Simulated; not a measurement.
# Ni3P: one candidate structure, part 2 of 2

Where does Ni3P go from the start given, structure listed in a database for this formula (I-4, No. 82)?

DFT PBE, scalar-relativistic, plane waves, PAW. The steps go on from the part before.

## 4. Relaxing cell and atoms

Input file input.yaml:

```yaml
crystal:
  lattice:
    - [-4.4796763069, 4.4796763069, 2.1876536629]
    - [4.4796763069, -4.4796763069, 2.1876536629]
    - [4.4796763069, 4.4796763069, -2.1876536629]
  atoms:
    - { symbol: Ni, position: [0.0084206347, 0.6102807193, 0.6670805518] }
    - { symbol: Ni, position: [0.6586599171, 0.9915793653, 0.6018600846] }
    - { symbol: Ni, position: [0.3897192807, 0.0567998325, 0.3981399154] }
    - { symbol: Ni, position: [0.9432001675, 0.3413400829, 0.3329194482] }
    - { symbol: Ni, position: [0.9744258155, 0.5859689518, 0.0528267773] }
    - { symbol: Ni, position: [0.0784009618, 0.0255741845, 0.6115431364] }
    - { symbol: Ni, position: [0.4140310482, 0.4668578254, 0.3884568636] }
    - { symbol: Ni, position: [0.5331421746, 0.9215990382, 0.9471732227] }
    - { symbol: Ni, position: [0.3544634304, 0.1651780128, 0.0352825498] }
    - { symbol: Ni, position: [0.6808191194, 0.6455365696, 0.8107145824] }
    - { symbol: Ni, position: [0.8348219872, 0.870104537, 0.1892854176] }
    - { symbol: Ni, position: [0.129895463, 0.3191808806, 0.9647174502] }
    - { symbol: P, position: [0.5291682812, 0.1950284891, 0.7633762243] }
    - { symbol: P, position: [0.2342079431, 0.4708317188, 0.6658602079] }
    - { symbol: P, position: [0.8049715109, 0.5683477352, 0.3341397921] }
    - { symbol: P, position: [0.4316522648, 0.7657920569, 0.2366237757] }
basis:
  ecutwfc: 420
kpoints:
  mp_grid: { grid: [10, 10, 10] }
hamiltonian:
  xc: pbe
scf:
  occupations: { method: gaussian, width: 0.1 }
output:
  forces: true
  stress: true
  eigenvalues: true
  write_density: true
  write_potential: true
  elf: true
  volumetric_format: npy
relax:
  adjacent_minimum: "off"
  f_tol: 0.01
  max_steps: 80
  cell: { stress_tol: 0.05 }
```

Run with:

```sh
$ dft run input.yaml --threads 8 --pin off --max-ram 20480MiB --backend cpu --events-out ev --progress --plain --runs-dir out
```

Log:

```text
Warning: RAYON_NUM_THREADS=8 ignored (pool sized by the plan → 8); use --threads N
Engine: dft, aarch64-unknown-linux-gnu
Pseudopotentials: kind: paw
Pseudopotential: Ni, paw, valence charge 18, recommended cutoff 420 eV (normal), Ni.paw
Pseudopotential: P, paw, valence charge 5, recommended cutoff 420 eV (normal), P.paw
Functional definition: PBE
  parameter kappa = 0.804
  parameter beta = 0.06672455060314922
  exchange = pbe_x(kappa = kappa, mu = beta*pi^2/3)
  correlation = pbe_c(beta = beta)
Crystal: 16 atoms, lattice volume = 175.603 Å³
Basis set: ecut = 420 eV, 3411 PW (Γ), exchange–correlation on 90×90×90 points (8 copies of the dense FFT grid, shifted against one another)
Bands: 142, of which v1, the nominal top of the filled ones, is band 118 counted from 1 (117 counted from 0)
Symmetry: 4 space group operations
Space group: I-4 (ITA 82), of the structure as read, at distance tolerance 5.6e-5 Å
k-points: 144 of 1000 (time reversal used)
Non-local potential: Ni, projectors of the file, l = 0: 3, l = 1: 2, l = 2: 3, l = 3: 1
Non-local potential: P, projectors of the file, l = 0: 2, l = 1: 2, l = 2: 2
PAW form: soft (Blöchl's): semilocal exchange-correlation on the pseudo side does not see the compensation charge
PAW one-centre angular grid: Ni, 590 points (default); XC on 64 Gauss nodes
PAW one-centre angular grid: P, 110 points (default); XC on 64 Gauss nodes
Initial density: superposition of atomic densities (neutral atoms: chi_scale 0, normalization atom), corrected by the library's trained network
Initial wavefunctions: pseudopotential atomic-orbital guess
Functional: x = pbe(κ = 0.804, μ = 0.2195149727645171), c = pbe(β = 0.06672455060314922)
SCF iter   1: F=—  HF=-73106.575444 eV  |F-HF|=—  |Δ(HF+E_count)|=         —  Δρ=7.35e-3  dr2=6.08e-2  ethr=1.77e-3  ⟨swp⟩=5.0  Hψ=71914  notcnv=0  defer=253
preconditioner: auto → Kerker (q_TF=auto, 2.866 Å⁻¹)  [metal: Δε(μ)=0.000 eV  Ē_g=7.598 eV  σ=0.100 eV  W_gap=0.00  n_scr=56 (ndim 8)  ℏωp=33.2 eV  f_vac=0.000  D(μ)=9.06/eV (n_scr^D=86)]
SCF iter   2: F=—  HF=-73106.568691 eV  |F-HF|=—  |Δ(HF+E_count)|=   6.75e-3  Δρ=3.27e-3  dr2=1.59e-2  ethr=2.57e-5  ⟨swp⟩=2.0  Hψ=27951  notcnv=0  defer=620
SCF iter   3: F=—  HF=-73106.567847 eV  |F-HF|=—  |Δ(HF+E_count)|=   8.44e-4  Δρ=6.97e-4  dr2=2.02e-3  ethr=6.73e-6  ⟨swp⟩=1.0  Hψ=18189  notcnv=0  defer=620
SCF iter   4: F=—  HF=-73106.567760 eV  |F-HF|=—  |Δ(HF+E_count)|=   8.74e-5  Δρ=1.77e-4  dr2=1.46e-4  ethr=8.57e-7  ⟨swp⟩=1.5  Hψ=21400  notcnv=0  defer=620
SCF iter   5: F=—  HF=-73106.567742 eV  |F-HF|=—  |Δ(HF+E_count)|=   1.76e-5  Δρ=1.86e-4  dr2=6.62e-5  ethr=6.19e-8  ⟨swp⟩=2.0  Hψ=31218  notcnv=0  defer=620
SCF iter   6: F=—  HF=-73106.567753 eV  |F-HF|=—  |Δ(HF+E_count)|=   1.06e-5  Δρ=4.35e-5  dr2=5.01e-6  ethr=2.81e-8  ⟨swp⟩=2.0  Hψ=25789  notcnv=0  defer=620
SCF iter   7: F=—  HF=-73106.567752 eV  |F-HF|=—  |Δ(HF+E_count)|=   3.04e-7  Δρ=1.44e-5  dr2=6.59e-7  ethr=2.12e-9  ⟨swp⟩=2.0  Hψ=33976  notcnv=0  defer=620
SCF iter   8: F=-73106.567752 eV  HF=-73106.567752 eV  |F-HF|=5.35e-8  |Δ(HF+E_count)|=   6.34e-8  Δρ=4.62e-6  dr2=4.32e-8  ethr=4.24e-11  ⟨swp⟩=13.5  Hψ=161647  notcnv=0
SCF 1 converged in 8 iterations: F = -73106.567752 eV  dr2 = 4.32e-8
relax step   1: F+E_penalty+E_count = -73106.56775229 eV  Δ(F+E_penalty+E_count) = +0.000e0 eV  max|allowed force component| = 1.094e-2 eV/Å  Δτ_max = 0.0000 Å  P = +0.216 GPa  Ω = 175.603 Å³  (8 SCF iters, dr2 threshold 1.00e-7 eV, accepted)
[... 14 lines left out ...]
relax step   2: F+E_penalty+E_count = -73106.56790985 eV  Δ(F+E_penalty+E_count) = -1.576e-4 eV  max|allowed force component| = 7.098e-3 eV/Å  Δτ_max = 0.0006 Å  P = +0.111 GPa  Ω = 175.687 Å³  energy of the carried Pulay correction = -3.227e-5 eV  (6 SCF iters, dr2 threshold 3.30e-7 eV, accepted)
[... 11 lines left out ...]
relax step   3: F+E_penalty+E_count = -73106.56802238 eV  Δ(F+E_penalty+E_count) = -1.125e-4 eV  max|allowed force component| = 2.868e-3 eV/Å  Δτ_max = 0.0014 Å  P = -0.012 GPa  Ω = 175.780 Å³  energy of the carried Pulay correction = -6.754e-5 eV  (6 SCF iters, dr2 threshold 1.19e-7 eV, accepted)
[... 17 lines left out ...]
relax step   4: F+E_penalty+E_count = -73106.56808877 eV  Δ(F+E_penalty+E_count) = -6.639e-5 eV  max|allowed force component| = 2.865e-3 eV/Å  Δτ_max = 0.0000 Å  P = -0.013 GPa  Ω = 175.780 Å³  stress off target by 2.02e-2 GPa  SCF on the basis re-selected at this cell (its energy is not comparable with the rows above)  (9 SCF iters)
basis re-selected at this cell: Δ(F+E_penalty+E_count) = -6.639e-5 eV, ΔP = -0.000 GPa vs the last step (what re-selecting the basis moved, of the pressure what is left beyond the Pulay correction that the steps carried, after the strain that the cell walked since its last selection, with what the two solves' SCF thresholds leave and, on support functions, any second-order correction that the steps lacked; it is no measure of the basis error at this ecutwfc). This SCF's stress stands 2.02e-2 GPa from its target on what of the cell is left free (relax.cell.stress_tol is 5.00e-2 GPa) and its largest allowed force component is 2.87e-3 eV/Å (relax.f_tol is 1.00e-2 eV/Å): within both
SCF converged after 9 iterations
Free energy (F): -73106.568089 eV
Harris-Foulkes:  -73106.568089 eV  (|F-HF|=0.00e0)
Internal energy: -73106.522178 eV  (E = F + TS)
E sigma→0 (E₀):  -73106.545133 eV
Entropy (-TS):   -0.045911 eV (-2.869 meV/atom)
Fermi energy:    17.495484 eV
--- Per-component energies (eV) ---
  E_band       = -3387.659784
  E_kinetic    = 3712.600608
  E_local      = -45426.186693  (includes V_loc(G=0)·N_el)
  E_nonlocal   = 7794.957898
  E_hartree    = 19251.493423
  E_xc         = -1275.032510
  E_vxc        = -1571.098291  (∫ρ·V_xc dr)
  E_paw        = -21870.483358  (= ΣΔE_a)
  E_vpaw       = -6400.926187  (= ΣTr[D̂ρ^β])
  E_aug_tail   = 0.006041  (compensation charges beyond the density's cutoff)
  E_ewald      = -35293.877587
  E_smearing   = -0.045911  (= −TS)
  E_closure    = 0.000000  (closes the sum)
  Σ components = -73106.568089   (vs F -73106.568089, Δ=0.00e0)
--- Forces (eV/Å), atoms counted from 1 ---
  atom   1  Ni    -0.00185198     0.00110391     0.00109450
  atom   2  Ni    -0.00110391    -0.00185198    -0.00109450
  atom   3  Ni     0.00110391     0.00185198    -0.00109450
  atom   4  Ni     0.00185198    -0.00110391     0.00109450
  atom   5  Ni     0.00099132    -0.00133298    -0.00130680
  atom   6  Ni     0.00133298     0.00099132     0.00130680
  atom   7  Ni    -0.00133298    -0.00099132     0.00130680
  atom   8  Ni    -0.00099132     0.00133298    -0.00130680
  atom   9  Ni    -0.00212032     0.00129589     0.00007709
  atom  10  Ni    -0.00129589    -0.00212032    -0.00007709
  atom  11  Ni     0.00129589     0.00212032    -0.00007709
  atom  12  Ni     0.00212032    -0.00129589     0.00007709
  atom  13  P     -0.00038894    -0.00286548     0.00024527
  atom  14  P      0.00286548    -0.00038894    -0.00024527
  atom  15  P     -0.00286548     0.00038894    -0.00024527
  atom  16  P      0.00038894     0.00286548     0.00024527
  max |Σ_I F_I| component: 1.59e-16 eV/Å
--- Stress (GPa, compression-positive) ---
       -0.020196      -0.000000       0.000000
        0.000000      -0.020196      -0.000000
        0.000000      -0.000000       0.002487
  P = ⅓ Tr σ = -0.0126 GPa (-0.126 kbar)
--- Band table (eV; the first three rows and the last of 144) ---
  k-point 0: bands = ["-85.9463", "-85.9403", "-85.9372", "-85.9372", "-85.7442", "-85.7442", "-85.7404", "-85.7404", "-85.5340", "-85.5295", "-85.5245", "-85.5245", "-46.5004", "-46.4700", "-46.4700", "-46.4528", "-46.3691", "-46.3674", "-46.3674", "-46.3421", "-46.3259", "-46.3180", "-46.3180", "-46.3102", "-46.3035", "-46.2990", "-46.2471", "-46.2471", "-46.1659", "-46.1659", "-46.1647", "-46.1647", "-46.1204", "-46.1204", "-46.1198", "-46.1081", "-45.9993", "-45.9808", "-45.9808", "-45.9743", "-45.9384", "-45.9335", "-45.9335", "-45.9281", "-45.7863", "-45.7719", "-45.7154", "-45.7154", "3.4398", "5.1851", "5.1851", "5.8183", "9.5320", "9.8595", "10.9360", "10.9360", "11.7962", "11.7962", "12.0113", "12.3866", "12.4515", "12.4675", "12.4675", "12.6506", "13.3575", "13.7804", "13.8217", "13.9467", "13.9467", "13.9509", "14.1282", "14.1905", "14.1905", "14.3408", "14.3408", "14.4743", "14.6581", "14.6653", "14.6769", "14.6769", "14.6867", "14.9341", "15.0405", "15.0415", "15.1807", "15.1807", "15.2836", "15.2836", "15.3690", "15.4986", "15.5820", "15.7372", "15.7465", "15.7465", "15.8211", "15.9477", "16.0047", "16.0047", "16.0256", "16.1959", "16.1959", "16.2236", "16.2336", "16.4085", "16.4545", "16.4545", "16.5487", "16.5703", "16.6512", "16.6512", "16.7779", "16.9487", "16.9856", "16.9856", "17.0477", "17.5427", "17.5627", "17.5627", "17.9828", "17.9828", "18.2533", "18.3365", "18.3886", "18.3886", "18.9593", "20.7905", "20.9052", "20.9052", "21.6920", "21.9797", "23.0210", "23.4615", "23.5276", "23.5276", "23.8114", "24.1311", "24.1311", "24.4319", "24.8135", "24.8135", "25.1337", "25.1337"]
[... 3 lines left out ...]
--- Relaxed structure (3 steps of the walk, 3 accepted, 1 SCFs on fresh bases) ---
  F+E_penalty+E_count = -73106.56808877 eV   max|allowed force component| = 2.865e-3 eV/Å   (the final SCF, on the basis selected at the relaxed cell)
  cell:  # Å, volume = 175.7796 Å³
    - [-4.479104018012556, 4.479104018012556, 2.19041418772132]
    - [4.479104018012556, -4.479104018012556, 2.19041418772132]
    - [4.479104018012556, 4.479104018012556, -2.19041418772132]
  atoms:
    - { symbol: Ni, position: [0.008506085022120094, 0.6104257141339962, 0.6671302327496611] }
    - { symbol: Ni, position: [0.658624147727541, 0.99149391497788, 0.6019196291118759] }
    - { symbol: Ni, position: [0.3895742858660039, 0.05670451861566491, 0.3980803708881241] }
    - { symbol: Ni, position: [0.9432954813843353, 0.34137585227245915, 0.332869767250339] }
    - { symbol: Ni, position: [0.9744727862760223, 0.5858752152888425, 0.05254667105561012] }
    - { symbol: Ni, position: [0.07807388477958793, 0.02552721372397776, 0.6114024290128202] }
    - { symbol: Ni, position: [0.41412478471115766, 0.46667145576676783, 0.38859757098717984] }
    - { symbol: Ni, position: [0.5333285442332323, 0.921926115220412, 0.9474533289443898] }
    - { symbol: Ni, position: [0.3542751851251901, 0.16503809672862974, 0.035139176086951385] }
    - { symbol: Ni, position: [0.6808639909617613, 0.6457248148748099, 0.8107629116034397] }
    - { symbol: Ni, position: [0.8349619032713704, 0.8701010793583218, 0.18923708839656034] }
    - { symbol: Ni, position: [0.12989892064167835, 0.31913600903823874, 0.9648608239130487] }
    - { symbol: P, position: [0.528960178627173, 0.19496594552862667, 0.7631613795531884] }
    - { symbol: P, position: [0.23420120092601543, 0.471039821372827, 0.6660057669014536] }
    - { symbol: P, position: [0.8050340544713734, 0.568195434024562, 0.33399423309854626] }
    - { symbol: P, position: [0.43180456597543837, 0.7657987990739845, 0.23683862044681167] }
```

Run time: 6.2 min. Hardware: 8 threads of Arm Neoverse V1, shared host; peak memory 3.1 GiB.

The steps of the relaxation:

| step | E - E(step 1) (eV/cell) | largest force component (eV/Å) | pressure (GPa) | volume (Å³) |
| --- | --- | --- | --- | --- |
| 1 | 0.0000 | 0.0109 | 0.22 | 175.60 |
| 2 | -0.0002 | 0.0071 | 0.11 | 175.69 |
| 3 | -0.0003 | 0.0029 | -0.01 | 175.78 |
| 4 | -0.0003 | 0.0029 | -0.01 | 175.78 |

Step 1 is the start. Step 4 repeats the geometry before it on a plane-wave basis chosen anew for that cell, so its energy need not be comparable with the rows above.

Lengths and angles in the start's conventional setting:

|  | before | after | change |
| --- | --- | --- | --- |
| a (Å) | 8.959 | 8.958 | 0.0 % |
| b (Å) | 8.959 | 8.958 | 0.0 % |
| c (Å) | 4.375 | 4.381 | +0.1 % |
| volume (Å³/atom) | 10.98 | 10.99 | +0.1 % |
| shortest distance (Å) | 2.213 | 2.213 | 0.0 % |
| space group (0.01 Å) | I-4 | I-4 | same |

Forces and stress were held to the start's 4 operations: a distortion of lower symmetry was not tested.

Axes a, b and c in the maps are those of this run's conventional cell (a, b, c = 8.958, 8.958, 4.381 Å).

Density in a lattice plane of the grid's cell (edges 8.96 and 8.96 Å, at 0.020 of the third edge), which holds Ni and P.

Values in e/Å³, 12 rows by 12 columns:
```
 0.22  0.41  0.36  0.23  0.37  0.47  0.39  2.94  6.12  0.28  0.19  0.26
 0.18  0.21  0.27  0.26  0.36  0.60  0.68  0.36  0.25  0.22  0.34  0.29
 0.31  0.27  0.20  0.26  0.46  0.56  0.64  0.35  0.24  0.26  0.40  0.26
10.71  5.02  0.26  0.35  0.38  0.44  0.42  0.35  0.33  0.45  0.40  0.37
 4.77  2.52  0.38  0.40  0.30  0.23  0.22  0.33  0.47  0.51  0.58  0.46
 0.31  0.39  0.67  0.62  0.40  0.20  0.17  0.20  0.40  0.62  0.67  0.38
 4.77  0.47  0.58  0.51  0.47  0.33  0.22  0.23  0.30  0.40  0.38  2.53
10.68  0.37  0.40  0.45  0.33  0.35  0.42  0.44  0.38  0.35  0.26  5.01
 0.31  0.26  0.40  0.26  0.24  0.35  0.64  0.56  0.46  0.26  0.20  0.27
 0.18  0.29  0.34  0.22  0.24  0.36  0.68  0.60  0.36  0.26  0.27  0.21
 0.22  0.26  0.19  0.28  6.12  2.96  0.39  0.47  0.37  0.23  0.36  0.41
 0.20  0.25  0.21  0.33 13.48  5.81  0.33  5.81 13.47  0.33  0.21  0.25
```
Columns run along the first of these edges and rows up along the second, over one cell in 12 and 12 even steps from the bottom left corner. Atoms in the plane (fractional): Ni at (0.63, 0.97), Ni at (0.37, 0.03), P at (0.21, 0.45), P at (0.79, 0.55).

ELF in the same plane.

Ten even steps from '0' (0.01) to '9' (0.73):
```
322223322323324863233333
322223333578733332233322
322232236987984223322332
333332248810396333222233
222333337941696322222233
332232224899974323443332
674222222456432247998623
564245433223222369637942
222589974222222378002962
336972597323332379527963
226920087322222247998522
524973696322232233454246
632689974223465422222247
323334432347999842223223
233222222369614973333322
333222233369301884223333
323322332248978963223222
322333223333787533332222
333333236842332322332222
432223235642324653232223
```
Columns run along the first of these edges and rows up along the second, over one cell in 24 and 20 even steps from the bottom left corner. Atoms in the plane (fractional): Ni at (0.63, 0.97), Ni at (0.37, 0.03), P at (0.21, 0.45), P at (0.79, 0.55).

Both are smooth fields of the valence electrons: close to the nuclei they are not physical.

Outside the cores ELF peaks at 0.75 beside P, off the lines to its neighbours, 0.8 Å from P; 0.75 on the P–Ni line, 0.8 Å from P; 0.75 in the shell around P, 0.8 Å from P.

## 5. Results

What follows sums up all 2 parts. Changes of volume or cell count from the first structure of part 1.

Formation energies count from the elements, computed with the same settings in runs not shown here.

| quantity | value |
| --- | --- |
| cell (conventional) | a = 8.958 Å, b = 8.958 Å, c = 4.381 Å, α = 90.00°, β = 90.00°, γ = 90.00° |
| space group | I-4 (No. 82) |
| volume | 10.99 Å³/atom |
| gap on the mesh | none (metal) |
| formation energy from the elements | -0.450 eV/atom |

**Reading.** The space group stayed I-4, and from the first guess the volume went from 10.62 to 10.99 Å³/atom. With -0.45 eV/atom it lies under the elements, which doesn't yet make it stable against other compounds of them. A spin-polarised run here lost its starting moments, which speaks against magnetism, though one start doesn't rule it out.
